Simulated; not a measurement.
# K2Pd: symmetry broken, then relaxed, part 3 of 3

This session takes K2Pd and sets out to relax the cell, disturb the structure and relax it again and break the symmetry and see whether a relaxation comes back.

DFT PBEsol, scalar-relativistic, plane waves, PAW. The steps go on from the part before.

### Step 4. Second relaxation

The input, input.yaml:

```yaml
crystal:
  lattice:
    - [5.6568017265, 0.0, 0.0]
    - [0.0, 5.6568017265, 0.0]
    - [0.0, 0.0, 3.3334218237]
  atoms:
    - { symbol: K, position: [0.0, 0.5, 0.5] }
    - { symbol: K, position: [0.5, 0.0, 0.5] }
    - { symbol: Pd, position: [0.0, 0.0, 0.0] }
basis:
  ecutwfc: 420
kpoints:
  mp_grid: { grid: [8, 8, 12] }
hamiltonian:
  xc: pbesol
scf:
  occupations: { method: gaussian, width: 0.1 }
output:
  forces: true
  stress: true
  eigenvalues: true
  write_density: true
  write_potential: true
  elf: true
  volumetric_format: npy
relax:
  adjacent_minimum: "off"
  f_tol: 0.005
  max_steps: 80
  cell: { stress_tol: 0.05 }
```

Run with:

```console
$ dft run input.yaml --threads 1 --pin off --max-ram 2560MiB --backend cpu --events-out ev --progress --plain --runs-dir out
```

Output, shortened:

```text
Warning: RAYON_NUM_THREADS=1 ignored (pool sized by the plan → 1); use --threads N
[...]
Pseudopotentials: kind: paw
Pseudopotential: K, paw, valence charge 9, recommended cutoff 420 eV (normal), K.paw
Pseudopotential: Pd, paw, valence charge 18, recommended cutoff 420 eV (normal), Pd.paw
Functional definition: PBEsol
[...]
Crystal: 3 atoms, lattice volume = 106.668 Å³
[...]
[... band rows left out ...]
[...]
--- Relaxed structure (1 steps of the walk, 1 accepted, 1 SCFs on fresh bases) ---
  F+E_penalty+E_count = -9938.03801062 eV   max|allowed force component| = 9.407e-29 eV/Å   (the final SCF, on the basis selected at the relaxed cell)
  cell:  # Å, volume = 106.6675 Å³
    - [5.6568017265, 0.0, 0.0]
    - [0.0, 5.6568017265, 0.0]
    - [0.0, 0.0, 3.3334218237]
  atoms:
    - { symbol: K, position: [0.0, 0.5, 0.5000000000000001] }
    - { symbol: K, position: [0.5, 0.0, 0.5000000000000001] }
    - { symbol: Pd, position: [0.0, 0.0, 0.0] }
```

Run time: 59 s. Hardware: 1 thread of Intel Xeon at 2.50GHz (Skylake/Cascade Lake), shared host; peak memory 0.52 GiB.

Step by step:

```csv
step,energy from step 1 (eV/cell),largest force component (eV/Å),pressure (GPa),volume (Å³)
1,0.0000,0.0000,0.01,106.67
2,0.0000,0.0000,0.01,106.67
```

Step 1 is the start. Step 2 repeats the geometry before it on a plane-wave basis chosen anew for that cell, so its energy need not be comparable with the rows above.

|  | before | after | change |
| --- | --- | --- | --- |
| a (Å) | 5.657 | 5.657 | 0.0 % |
| b (Å) | 5.657 | 5.657 | 0.0 % |
| c (Å) | 3.333 | 3.333 | 0.0 % |
| volume (Å³/atom) | 35.56 | 35.56 | 0.0 % |
| shortest distance (Å) | 3.283 | 3.283 | 0.0 % |
| space group (0.01 Å) | P4/mmm | P4/mmm | same |

Forces and stress were held to the start's 16 operations: a distortion of lower symmetry was not tested.

Density in a lattice plane of the grid's cell (edges 5.66 and 3.33 Å, at 0.000 of the third edge), which holds K and Pd.

Ten even steps from '0' (0.04 e/Å³) to '9' (13.95 e/Å³):
```
874100000000000000000147
432000000000000000000023
100000000000000000000000
000000000011111000000000
000000000012221000000000
000000000122222100000000
000000000012221000000000
000000000011111000000000
100000000000000000000000
432000000000000000000023
874100000000000000000147
996200000000000000000269
```
Columns run along the first of these edges and rows up along the second, over one cell in 24 and 12 even steps from the bottom left corner. Atoms in the plane (fractional): K at (0.50, 0.50), Pd at (0.00, 0.00).

ELF in the same plane.

Ten even steps from ' ' (0.02) to '@' (0.87):
```
==++++++--::::..                  ..::::--++++++
++++++==--::::..  ..--==++==--..  ..::::--==++++
====----::::..  ..==%%@@@@@@%%==..  ..::::----==
::::::::::..  ..==%%@@@@@@@@@@%%==..  ..::::::::
::::::::::..  ::**@@@@@@%%@@@@@@**::  ..::::::::
::::::::::    ::##@@@@%%**%%@@@@##::    ::::::::
::::::::::..  ::**@@@@@@%%@@@@@@**::  ..::::::::
::::::::::..  ..==%%@@@@@@@@@@%%==..  ..::::::::
====----::::..  ..==%%@@@@@@%%==..  ..::::----==
++++++==--::::..  ..--==++==--..  ..::::--==++++
==++++++--::::..                  ..::::--++++++
::--++++==----::..              ..::----==++++--
```
Columns run along the first of these edges and rows up along the second, over one cell in 24 and 12 even steps from the bottom left corner. Atoms in the plane (fractional): K at (0.50, 0.50), Pd at (0.00, 0.00).

Both are smooth fields of the valence electrons: close to the nuclei they are not physical.

### Step 5. Zero of the scan

The input, input.yaml:

```yaml
crystal:
  lattice:
    - [5.6568017265, 0.0, 0.0]
    - [0.0, 5.6568017265, 0.0]
    - [0.0, 0.0, 3.3334218237]
  atoms:
    - { symbol: K, position: [0.0, 0.5, 0.5] }
    - { symbol: K, position: [0.5, 0.0, 0.5] }
    - { symbol: Pd, position: [0.0, 0.0, 0.0] }
basis:
  ecutwfc: 420
kpoints:
  mp_grid: { grid: [6, 6, 10] }
hamiltonian:
  xc: pbesol
scf:
  occupations: { method: gaussian, width: 0.15 }
output:
  forces: true
  stress: true
  eigenvalues: true
```

Run with:

```console
$ dft run input.yaml --threads 1 --pin off --max-ram 2560MiB --backend cpu --events-out ev --progress --plain --runs-dir out
```

Output:

```text
Warning: RAYON_NUM_THREADS=1 ignored (pool sized by the plan → 1); use --threads N
[... 7 set-up lines as earlier in the session ...]
Crystal: 3 atoms, lattice volume = 106.668 Å³
Basis set: ecut = 420 eV, 2095 PW (Γ), exchange–correlation on 80×80×48 points (8 copies of the dense FFT grid, shifted against one another)
Bands: 22, of which v1, the nominal top of the filled ones, is band 18 counted from 1 (17 counted from 0)
[... 1 set-up line as earlier in the session ...]
Space group: P4/mmm (ITA 123), of the structure as read, at distance tolerance 4.7e-5 Å
k-points: 60 of 360
[... 10 set-up lines as earlier in the session ...]
SCF iter   1: F=—  HF=-9938.037295 eV  |F-HF|=—  |Δ(HF+E_count)|=         —  Δρ=4.36e-3  dr2=3.36e-2  ethr=1.77e-3  ⟨swp⟩=5.3  Hψ=5830  notcnv=0
preconditioner: auto → LDOS  [metal: Δε(μ)=0.073 eV  Ē_g=10.377 eV  σ=0.150 eV  W_gap=0.27  n_scr=22 (ndim 8)  ℏωp=17.6 eV  f_vac=0.171  D(μ)=1.37/eV (n_scr^D=4)  β→1.0]
SCF iter   2: F=—  HF=-9938.037376 eV  |F-HF|=—  |Δ(HF+E_count)|=   8.10e-5  Δρ=5.14e-3  dr2=3.06e-2  ethr=9.34e-5  ⟨swp⟩=2.7  Hψ=2853  notcnv=0
SCF iter   3: F=—  HF=-9938.031888 eV  |F-HF|=—  |Δ(HF+E_count)|=   5.49e-3  Δρ=4.08e-4  dr2=4.77e-4  ethr=8.49e-5  ⟨swp⟩=2.0  Hψ=1637  notcnv=0
SCF iter   4: F=—  HF=-9938.031828 eV  |F-HF|=—  |Δ(HF+E_count)|=   6.04e-5  Δρ=1.23e-4  dr2=4.63e-5  ethr=1.33e-6  ⟨swp⟩=2.0  Hψ=1733  notcnv=0
SCF iter   5: F=—  HF=-9938.031850 eV  |F-HF|=—  |Δ(HF+E_count)|=   2.27e-5  Δρ=3.41e-5  dr2=1.59e-6  ethr=1.29e-7  ⟨swp⟩=1.6  Hψ=1380  notcnv=0
SCF iter   6: F=-9938.031850 eV  HF=-9938.031850 eV  |F-HF|=1.61e-8  |Δ(HF+E_count)|=   1.24e-7  Δρ=5.79e-6  dr2=4.99e-8  ethr=2.78e-10  ⟨swp⟩=3.9  Hψ=5435  notcnv=0
SCF 1 converged in 6 iterations: F = -9938.031850 eV  dr2 = 4.99e-8
SCF converged after 6 iterations
Free energy (F): -9938.031850 eV
Harris-Foulkes:  -9938.031850 eV  (|F-HF|=1.61e-8)
Internal energy: -9938.015037 eV  (E = F + TS)
E sigma→0 (E₀):  -9938.023444 eV
Entropy (-TS):   -0.016814 eV (-5.605 meV/atom)
Fermi energy:    5.636479 eV
--- Per-component energies (eV) ---
  E_band       = -576.931479
  E_kinetic    = 1024.870375
  E_local      = -4936.431920  (includes V_loc(G=0)·N_el)
  E_nonlocal   = 248.613656
  E_hartree    = 2007.334586
  E_xc         = -432.886803
  E_vxc        = -536.154190  (∫ρ·V_xc dr)
  E_paw        = -5210.747275  (= ΣΔE_a)
  E_vpaw       = -392.504740  (= ΣTr[D̂ρ^β])
  E_aug_tail   = 0.000207  (compensation charges beyond the density's cutoff)
  E_ewald      = -2639.286157
  E_core_change = 0.518294  (= ΣΔE_core)
  E_smearing   = -0.016814  (= −TS)
  E_closure    = 0.000000  (closes the sum)
  Σ components = -9938.031850   (vs F -9938.031850, Δ=0.00e0)
--- Forces (eV/Å), atoms counted from 1 ---
  atom   1  K      0.00000000    -0.00000000     0.00000000
  atom   2  K      0.00000000    -0.00000000    -0.00000000
  atom   3  Pd     0.00000000     0.00000000     0.00000000
  max |Σ_I F_I| component: 4.06e-29 eV/Å
--- Stress (GPa, compression-positive) ---
        0.002663      -0.000000      -0.000000
       -0.000000       0.002663      -0.000000
       -0.000000      -0.000000       0.070695
  P = ⅓ Tr σ = 0.0253 GPa (0.253 kbar)
--- Band table (eV; the first three rows and the last of 60) ---
  k-point 0: bands = ["-77.4871", "-43.2711", "-43.2711", "-43.2683", "-25.5038", "-25.4797", "-9.1762", "-9.1762", "-8.9410", "-8.9410", "-8.7643", "-8.7404", "2.4164", "3.4084", "3.7562", "3.8102", "4.4073", "4.4073", "6.2905", "7.9014", "7.9014", "9.1403"]
  k-point 1: bands = ["-77.4870", "-43.2709", "-43.2709", "-43.2706", "-25.4955", "-25.4716", "-9.1658", "-9.1658", "-8.9321", "-8.9321", "-8.8443", "-8.8159", "2.5994", "3.5011", "3.7939", "3.8365", "4.3408", "4.3408", "6.3976", "7.9026", "7.9026", "9.4194"]
  k-point 2: bands = ["-77.4867", "-43.2764", "-43.2704", "-43.2704", "-25.4735", "-25.4503", "-9.1383", "-9.1383", "-9.0476", "-9.0082", "-8.9088", "-8.9088", "3.1252", "3.7498", "3.8858", "3.9060", "4.1771", "4.1771", "6.7253", "7.8739", "7.8739", "9.7462"]
  k-point 59: bands = ["-77.4860", "-43.2919", "-43.2692", "-43.2692", "-25.4046", "-25.4046", "-9.5039", "-9.5039", "-9.1283", "-8.9668", "-8.9507", "-8.7744", "3.5309", "3.5309", "3.8975", "3.9282", "4.0255", "6.6372", "7.4975", "8.0549", "9.0747", "9.0747"]
```

Wall time 13 s (1 thread of Intel Xeon at 2.50GHz (Skylake/Cascade Lake), shared host); peak memory 0.43 GiB.

The reference gives a free energy of -9938.0319 eV, pressure 0.03 GPa, largest force 0.000 eV/Å and gap on the mesh none (metal).

### Step 6. A further run, with the input changed

input.yaml, as its differences from that of step 5:

```diff
@@ -17,5 +17,6 @@
   occupations: { method: gaussian, width: 0.15 }
+  max_iter: 1
 output:
   forces: true
+  eigenvalues: true
   stress: true
-  eigenvalues: true
```

Run with:

```console
$ dft run input.yaml --threads 1 --pin off --max-ram 2560MiB --backend cpu --events-out ev --progress --plain --runs-dir out
```

Output:

```text
Warning: RAYON_NUM_THREADS=1 ignored (pool sized by the plan → 1); use --threads N
[... 7 set-up lines as earlier in the session ...]
Crystal: 3 atoms, lattice volume = 106.668 Å³
Basis set: ecut = 420 eV, 2095 PW (Γ), exchange–correlation on 80×80×48 points (8 copies of the dense FFT grid, shifted against one another)
Bands: 22, of which v1, the nominal top of the filled ones, is band 18 counted from 1 (17 counted from 0)
[... 2 set-up lines as earlier in the session ...]
k-points: 60 of 360
[... 10 set-up lines as earlier in the session ...]
SCF iter   1: F=—  HF=-9938.037800 eV  |F-HF|=—  |Δ(HF+E_count)|=         —  Δρ=4.52e-3  dr2=3.60e-2  ethr=1.77e-3  ⟨swp⟩=4.3  Hψ=13404  notcnv=0
preconditioner: auto → LDOS  [metal: Δε(μ)=0.073 eV  Ē_g=10.377 eV  σ=0.150 eV  W_gap=0.27  n_scr=22 (ndim 8)  ℏωp=17.6 eV  f_vac=0.171  D(μ)=1.37/eV (n_scr^D=4)  β→1.0]
Error: did not converge after 1 iterations: dr2 = 3.60e-2 (threshold 1.00e-7), under the density mixer `msr1`, which `scf.mixing.algorithm: auto` chose by the deck's other keys (type `scf.mixing.algorithm: msr1` to keep it); raise `scf.max_iter`, which need not help a stalled SCF, or adjust the mixing (`scf.mixing`) or, under a smearing, its width (`scf.occupations.width`, in either direction: another width is another result); this SCF holds its density and magnetisation to the symmetry operations that it keeps, and cannot end on a state that breaks one of them: if the state sought breaks one, re-run with `crystal.symmetry.detect: false`, without `crystal.symmetry.time_reversal: true`, on a non-collinear deck whose state breaks time reversal, with `crystal.symmetry.time_reversal: false` beside it (there exact exchange or a DFT+U term alone can polarise the run; a magnetic state wants starting moments), where the deck allows it (that run may end on another state, and need not converge either); this run sums exchange and correlation on more points than the dense box has (`basis.xc_grid`), where a deck that converges on the dense box may not converge: try another level (where the key is left out runs that use forces, runs that use the stress, dielectric runs by a finite field, finite-displacement phonons, runs of phonons.displacement_patterns under a GGA or a meta-GGA, phonons by method: dfpt, dielectric runs by the response, runs on support functions, runs on PAW files under a meta-GGA or a hybrid on one, runs at kind: all_electron or under a hybrid on a GGA, runs under a text's formulas of a gradient, and runs on PAW files that evaluate rPW86 or Becke's exchange or LYP's correlation can take a finer level, which can go by the root key accuracy; a number is taken as typed), or, where it is served, `1`, the dense box, on which forces and the stress change with where the atoms sit on the grid; a lower level also moves a field's Born charges, by the response (dielectric, § Limitations, in the input reference) or by a finite field; under a meta-GGA, try another mixer (`scf.mixing.algorithm: anderson` or `broyden`); mind that the stability of the state on which such a run converges can go unchecked at the default of `scf.lower_state_search`; see `basis.xc_grid`, Limitations — the other mixer that `auto` picks from is left to try (`scf.mixing.algorithm: broyden`); it can need more iterations, either can converge an SCF that the other leaves open, and the two can end on different states; the input reference at `scf.mixing.algorithm` says more, and from which start to try it
```

It took 6.2 s on 1 thread of Intel Xeon at 2.50GHz (Skylake/Cascade Lake), shared host; peak memory 0.39 GiB.

Residual by cycle in both runs. The quantity is the density residual dr2, in eV.

```tsv
cycle	this run	step 5
1	0.036	0.0336
2	-	0.0306
3	-	4.8e-4
4	-	4.6e-5
5	-	1.6e-6
6	-	5.0e-8
```

### Step 7. Why it ended so

After 1 cycle the loop was ended unconverged. The density residual dr2 stood at 0.036 eV (threshold 1.0e-7). Its last energy is not a result.

The suspect setting: scf.max_iter is 1. The cap on SCF cycles is too low for this system: the loop was cut off before the input and output densities agreed.

Remedy: delete scf.max_iter (the default then holds).

### Step 8. The disturbance

All atoms moved at random, sigma 0.1 Å a component. Displacements in the unstrained cell, with the mean shift removed:

```tsv
atom	ux (Å)	uy (Å)	uz (Å)
K1	0.018	0.000	0.081
K2	-0.061	0.110	-0.060
Pd3	0.043	-0.110	-0.021
```

### Step 9. Single point of the disturbed structure

input.yaml, as its differences from that of step 5:

```diff
@@ -6,5 +6,5 @@
   atoms:
-    - { symbol: K, position: [0.0, 0.5, 0.5] }
-    - { symbol: K, position: [0.5, 0.0, 0.5] }
-    - { symbol: Pd, position: [0.0, 0.0, 0.0] }
+    - { symbol: K, position: [0.0032075146, 0.4999319944, 0.5243393318] }
+    - { symbol: K, position: [0.4892099502, 0.0195031851, 0.4819040007] }
+    - { symbol: Pd, position: [0.0075825352, -0.0194351795, -0.0062433325] }
 basis:
```

Run with:

```console
$ dft run input.yaml --threads 1 --pin off --max-ram 2560MiB --backend cpu --events-out ev --progress --plain --runs-dir out
```

Output, shortened:

```text
Warning: RAYON_NUM_THREADS=1 ignored (pool sized by the plan → 1); use --threads N
[...]
[... 4 set-up lines as earlier in the session ...]
[...]
Crystal: 3 atoms, lattice volume = 106.668 Å³
[...]
Fermi energy:    5.638941 eV
[...]
--- Forces (eV/Å), atoms counted from 1 ---
  atom   1  K     -0.03997627    -0.08817326    -0.03770272
  atom   2  K      0.17996783    -0.09877005     0.00809135
  atom   3  Pd    -0.14004768     0.18693173     0.02964462
[...]
--- Stress (GPa, compression-positive) ---
        0.047825       0.027777       0.015317
        0.027776       0.076876       0.055779
        0.015317       0.055779       0.153237
  P = ⅓ Tr σ = 0.0926 GPa (0.926 kbar)
--- Band table (eV; the first three rows and the last of 184) ---
[... band rows left out ...]
[...]
```

It took 64 s on 1 thread of Intel Xeon at 2.50GHz (Skylake/Cascade Lake), shared host; peak memory 0.6 GiB.

### Step 10. Changed: xc_grid 4, chi_scale 0.1

input.yaml, as its differences from that of step 9:

```diff
@@ -11,2 +11,3 @@
   ecutwfc: 420
+  xc_grid: 4
 kpoints:
@@ -17,5 +18,6 @@
   occupations: { method: gaussian, width: 0.15 }
+  initial_density: { chi_scale: 0.1 }
 output:
   forces: true
+  eigenvalues: true
   stress: true
-  eigenvalues: true
```

Run with:

```console
$ dft run input.yaml --threads 1 --pin off --max-ram 2560MiB --backend cpu --events-out ev --progress --plain --runs-dir out
```

Output, shortened:

```text
Warning: RAYON_NUM_THREADS=1 ignored (pool sized by the plan → 1); use --threads N
[...]
[... 4 set-up lines as earlier in the session ...]
[...]
Crystal: 3 atoms, lattice volume = 106.668 Å³
[...]
Fermi energy:    5.638905 eV
[...]
--- Forces (eV/Å), atoms counted from 1 ---
  atom   1  K     -0.04002435    -0.08817042    -0.03770592
  atom   2  K      0.18005689    -0.09882569     0.00809101
  atom   3  Pd    -0.13962131     0.18685447     0.02962357
[...]
--- Stress (GPa, compression-positive) ---
        0.048215       0.027806       0.015316
        0.027806       0.077268       0.055781
        0.015316       0.055781       0.153458
  P = ⅓ Tr σ = 0.0930 GPa (0.930 kbar)
--- Band table (eV; the first three rows and the last of 184) ---
[... band rows left out ...]
[...]
```

Wall time 1.7 min (1 thread of Intel Xeon at 2.50GHz (Skylake/Cascade Lake), shared host); peak memory 0.66 GiB.

```tsv
run	ending	energy change	pressure (GPa)	gap (eV)	force (eV/Å)	cycles	time
step 9	converged	0	0.1	0.00	0.24	7	64 s
variant	converged	0.0 meV/atom	0.1	0.00	0.24	13	1.7 min
```

Changing the numerical grids and start leaves the energy as it was (0.0 meV/atom). Cost: 13 SCF cycles against 7, 1.7 min against 64 s.

### Step 11. The disturbance

Atom 3 moved 0.15 Å. Displacements in the unstrained cell, with the mean shift removed:

```tsv
atom	ux (Å)	uy (Å)	uz (Å)
K1	-0.002	0.044	-0.024
K2	-0.002	0.044	-0.024
Pd3	0.004	-0.087	0.049
```

### Step 12. The disturbed cell, one point

The input, input.yaml:

```yaml
crystal:
  lattice:
    - [5.6568017265, 0.0, 0.0]
    - [0.0, 5.6568017265, 0.0]
    - [0.0, 0.0, 3.3334218237]
  atoms:
    - { symbol: K, position: [-0.0003551399, 0.5077059398, 0.4926775445] }
    - { symbol: K, position: [0.4996448601, 0.0077059398, 0.4926775445] }
    - { symbol: Pd, position: [0.0007102797, -0.0154118796, 0.014644911] }
basis:
  ecutwfc: 420
kpoints:
  mp_grid: { grid: [6, 6, 10] }
hamiltonian:
  xc: pbesol
scf:
  occupations: { method: gaussian, width: 0.15 }
output:
  forces: true
  stress: true
  eigenvalues: true
```

Run with:

```console
$ dft run input.yaml --threads 1 --pin off --max-ram 2560MiB --backend cpu --events-out ev --progress --plain --runs-dir out
```

Output, shortened:

```text
Warning: RAYON_NUM_THREADS=1 ignored (pool sized by the plan → 1); use --threads N
[...]
[... 4 set-up lines as earlier in the session ...]
[...]
Crystal: 3 atoms, lattice volume = 106.668 Å³
[...]
Fermi energy:    5.638054 eV
[...]
--- Forces (eV/Å), atoms counted from 1 ---
  atom   1  K      0.00096209    -0.17870213     0.03502487
  atom   2  K      0.00800399    -0.02309562     0.03296969
  atom   3  Pd    -0.00897697     0.20185094    -0.06806821
[...]
--- Stress (GPa, compression-positive) ---
        0.002127       0.003330       0.001545
        0.003330       0.133252      -0.034713
        0.001545      -0.034713       0.129871
  P = ⅓ Tr σ = 0.0884 GPa (0.884 kbar)
--- Band table (eV; the first three rows and the last of 184) ---
[... band rows left out ...]
[...]
```

Wall time 64 s (1 thread of Intel Xeon at 2.50GHz (Skylake/Cascade Lake), shared host); peak memory 0.6 GiB.

### Step 13. Relaxation of the disturbed structure

input.yaml, as its differences from that of step 12:

```diff
@@ -21 +21,6 @@
   eigenvalues: true
+relax:
+  adjacent_minimum: "off"
+  f_tol: 0.01
+  max_steps: 80
+  cell: { stress_tol: 0.1 }
```

Run with:

```console
$ dft run input.yaml --threads 1 --pin off --max-ram 2560MiB --backend cpu --events-out ev --progress --plain --runs-dir out
```

Output, shortened:

```text
Warning: RAYON_NUM_THREADS=1 ignored (pool sized by the plan → 1); use --threads N
[...]
[... 4 set-up lines as earlier in the session ...]
[...]
Crystal: 3 atoms, lattice volume = 106.668 Å³
[...]
  cell:  # Å, volume = 106.7759 Å³
    - [5.6525618999373535, -0.00011027630015425968, -8.05802251235095e-5]
    - [-0.00011027630015425968, 5.6505314033354335, 0.0022513817424322925]
    - [-4.74840544131215e-5, 0.001326686950781098, 3.3430175495189554]
  atoms:
    - { symbol: K, position: [-2.297391741089692e-5, 0.5000351851876536, 0.4994950244796638] }
    - { symbol: K, position: [0.4999989203669868, 0.0004950041563860215, 0.4998219202385211] }
    - { symbol: Pd, position: [2.4053450424112425e-5, -0.0005301893440395276, 0.0006830552818154024] }
```

Wall time 4.8 min (1 thread of Intel Xeon at 2.50GHz (Skylake/Cascade Lake), shared host); peak memory 0.64 GiB.

Step by step:

```csv
step,energy from step 1 (eV/cell),largest force component (eV/Å),pressure (GPa),volume (Å³)
1,0.0000,0.2018,0.09,106.67
2,-0.0092,0.1253,0.03,106.83
3,-0.0156,0.0051,0.02,106.78
4,-0.0156,0.0053,0.02,106.78
```

Step 1 is the start. Step 4 repeats the geometry before it on a plane-wave basis chosen anew for that cell, so its energy need not be comparable with the rows above.

|  | before | after | change |
| --- | --- | --- | --- |
| a (Å) | 5.657 | 5.653 | -0.1 % |
| b (Å) | 5.657 | 5.651 | -0.1 % |
| c (Å) | 3.333 | 3.343 | +0.3 % |
| α (°) | 90.00 | 89.95 | -0.1 % |
| volume (Å³/atom) | 35.56 | 35.59 | +0.1 % |
| shortest distance (Å) | 3.133 | 3.277 | +4.6 % |
| space group (0.01 Å) | P1 | Pm | changed |

### Step 14. What came out

This closing draws on all 3 parts. 

| quantity | value |
| --- | --- |
| relaxed cell | a = 5.657 Å, b = 5.657 Å, c = 3.333 Å, α = 90.00°, β = 90.00°, γ = 90.00° |
| space group (0.01 Å) | P4/mmm (No. 123) |
| volume | 35.56 Å³/atom |
| formation energy (elements from runs with the same settings, not shown) | +0.22 eV/atom |
| cost of the disturbance (symmetry broken, then relaxed, step 11) | 5.2 meV/atom |
| end of the relaxation, from the reference (symmetry broken, then relaxed, step 11) | -0.0 meV/atom |
| final space group (symmetry broken, then relaxed, step 11) | P4/mmm (tolerance 0.05 Å; reference P4/mmm) |
| volume change (symmetry broken, then relaxed, step 11) | +0.10 % |
| step 6, run with max_iter 1 (against step 5) | not converged, 1 SCF cycle |
| step 10, run with xc_grid 4, chi_scale 0.1 (against step 9) | 0.0 meV/atom |

In words: The cell shrank by 9.4 % in volume on relaxing. The shape changed too: the edges of the input's cell moved by -0.2, -0.2, -9.1 %. Symmetry broken, then relaxed, step 11: it comes back to the reference (within 1.5 meV/atom), so the structure resists this disturbance.
